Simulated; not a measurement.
# TiMoC2 under changes of volume

One of the cells (10.279 Å³/atom); the others are scaled copies at fixed shape and fractional positions:

```
Mo Ti C
1.0
     1.53210    0.88456    5.05670
    -1.53210    0.88456    5.05670
     0.00000   -1.76911    5.05670
Mo Ti C
1 1 2
Direct
  0.50000 0.50000 0.50000
  0.00000 0.00000 0.00000
  0.25147 0.25147 0.25147
  0.74853 0.74853 0.74853
```

The cell comes from a database or a generator and needn't be the stable form of this composition.

| Property | Result |
| --- | --- |
| Program | unnamed code |
| Functional | LDA |
| Potentials or basis | built-in PAW |
| Cutoff | 420 eV (not typed: the program's choice for these potentials) |
| k mesh | 10 × 10 × 10 |
| Occupations | fermi-dirac, width 0.05 eV |
| Spin | no spin polarisation |

| volume (Å³/atom) | energy over the lowest point (meV/atom) | pressure (GPa) | largest force (eV/Å) |
| --- | --- | --- | --- |
| 9.663 | 0.33 | 3.9 | 0.016 |
| 9.868 | 0.00 | -3.2 | 0.053 |
| 10.074 | ? | ? | ? |
| 10.279 | 24.34 | -15.3 | 0.173 |
| 10.485 | 47.30 | -20.4 | 0.224 |
| 10.691 | 76.46 | -24.9 | 0.271 |
| 10.896 | 111.17 | -29.0 | 0.314 |

Question: What does the run at 10.074 Å³/atom give?

Answer: Energy over the lowest point 8.32 meV/atom; pressure -9.6 GPa; largest force 0.116 eV/Å.

Worked out: A Birch-Murnaghan fit of order 3 (a polynomial in V^(-2/3)) to the other rows has its minimum at 9.77 Å³/atom with B0 = V·E''(V) = 335 GPa and B' = 4.2 at fixed shape and positions, which overstates the stiffness. It gives 8.35 meV/atom at 10.074 Å³/atom, against the run's 8.32, and -dE/dV = -9.6 GPa, against -9.6.

Energies are extrapolated to zero smearing.

Caveats: the PAW data sets come from PBE, with cores solved anew for the run's functional, which leaves a small shift of forces and pressure.

Timing: 7 timed runs behind this (LDA single point; inputs of 4 atoms) needed 2.1 to 4.1 s of wall time each (median 3.1 s), on 2 threads of AMD EPYC 7R13 (Zen 3). Launch command: `dft run input.yaml --threads 2 --pin off --max-ram 5632MiB --backend cpu --events-out ev --progress --plain --runs-dir out`. The hosts were shared, and the program was a development build.
